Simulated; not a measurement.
# BeS: what a guessed cell relaxes into

Aim: relax a trial structure of BeS and see where it ends.

Computed with an electronic-structure code (DFT PBE, scalar-relativistic, plane waves, PAW, unless a step's input says otherwise).

## (1) The system as given

It takes space group P2_12_12_1 (No. 19, orthorhombic). The conventional cell has a = 2.991 Å, b = 5.070 Å, c = 5.489 Å, α = 90.00°, β = 90.00°, γ = 90.00°. Be (site symmetry 1) is surrounded by 4 S at 1.90 to 2.02 Å. S (site symmetry 1) has 4 Be at 1.90 to 2.02 Å as nearest neighbours.

Structure file:

```
Be S
1.0
     2.99140    0.00000    0.00000
     0.00000    5.06953    0.00000
     0.00000    0.00000    5.48893
Be S
4 4
Cartesian
  2.5889 2.2181 0.8793
  1.0932 0.3166 4.6097
  1.8982 2.8514 3.6237
  0.4025 4.7529 1.8652
  1.8982 0.3166 0.8793
  0.4025 2.2181 4.6097
  2.5889 4.7529 3.6237
  1.0932 2.8514 1.8652
```

The cell is invented: 4-connected net, two elements alternating (P2_12_12_1, No. 19). Lengths come from tabulated atomic sizes and are only a guess.

## (2) Probe: one point on a coarse mesh

The input, input.yaml:

```yaml
crystal:
  lattice:
    - [2.99140205, 0.0, 0.0]
    - [0.0, 5.06953016, 0.0]
    - [0.0, 0.0, 5.48893134]
  atoms:
    - { symbol: Be, position: [0.8654439, 0.43754242, 0.16018927] }
    - { symbol: Be, position: [0.3654439, 0.06245758, 0.83981073] }
    - { symbol: Be, position: [0.6345561, 0.56245758, 0.66018927] }
    - { symbol: Be, position: [0.1345561, 0.93754242, 0.33981073] }
    - { symbol: S, position: [0.6345561, 0.06245758, 0.16018927] }
    - { symbol: S, position: [0.1345561, 0.43754242, 0.83981073] }
    - { symbol: S, position: [0.8654439, 0.93754242, 0.66018927] }
    - { symbol: S, position: [0.3654439, 0.56245758, 0.33981073] }
basis:
  ecutwfc: 420
kpoints:
  mp_grid: { grid: [6, 4, 4] }
hamiltonian:
  xc: pbe
scf:
  occupations: { method: gaussian, width: 0.1 }
  lower_state_search: "off"
output:
  forces: true
  stress: true
  eigenvalues: true
```

Started as:

```
$ dft run input.yaml --threads 1 --pin off --max-ram 2560MiB --backend cpu --events-out ev --progress --plain --runs-dir out
```

The program printed, cut to the lines that bear on the results:

```text
[...]
SCF converged after 6 iterations
Free energy (F): -3980.832120 eV
[...]
E sigma→0 (E₀):  -3980.832120 eV
Fermi energy:    10.804926 eV
[...]
--- Forces (eV/Å), atoms counted from 1 ---
  atom   1  Be    -0.21316930    -0.58910890     0.03016761
  atom   2  Be    -0.21316930     0.58910890    -0.03016761
  atom   3  Be     0.21316930     0.58910890     0.03016761
  atom   4  Be     0.21316930    -0.58910890    -0.03016761
  atom   5  S      0.31121448     0.09964189    -0.04662937
  atom   6  S      0.31121448    -0.09964189     0.04662937
  atom   7  S     -0.31121448    -0.09964189    -0.04662937
  atom   8  S     -0.31121448     0.09964189     0.04662937
[...]
--- Stress (GPa, compression-positive) ---
       62.633338       0.000000       0.000000
        0.000000      44.079086       0.000000
        0.000000       0.000000      55.429722
  P = ⅓ Tr σ = 54.0474 GPa (540.474 kbar)
--- Band table (eV; the first three rows and the last of 36) ---
  k-point 0: bands = ["-6.7313", "-4.1083", "-3.7698", "-3.6213", "2.1076", "2.4764", "3.6239", "4.0358", "5.4627", "7.5623", "7.9127", "8.5568", "8.6387", "9.1773", "9.3414", "10.1067", "14.2467", "14.3329", "15.1660", "15.7548", "16.3688", "16.5250", "16.7151"]
[...]
```

Run time: 3.7 s. Hardware: 1 thread of Intel Xeon Platinum 8488C (Sapphire Rapids), shared host; peak memory 0.35 GiB.

The probe gives pressure 54.0 GPa, largest force 0.63 eV/Å, gap on this mesh 1.16 eV. A guess like this is first relaxed loosely on the coarse mesh.

(Continued in part 2 of 3.)
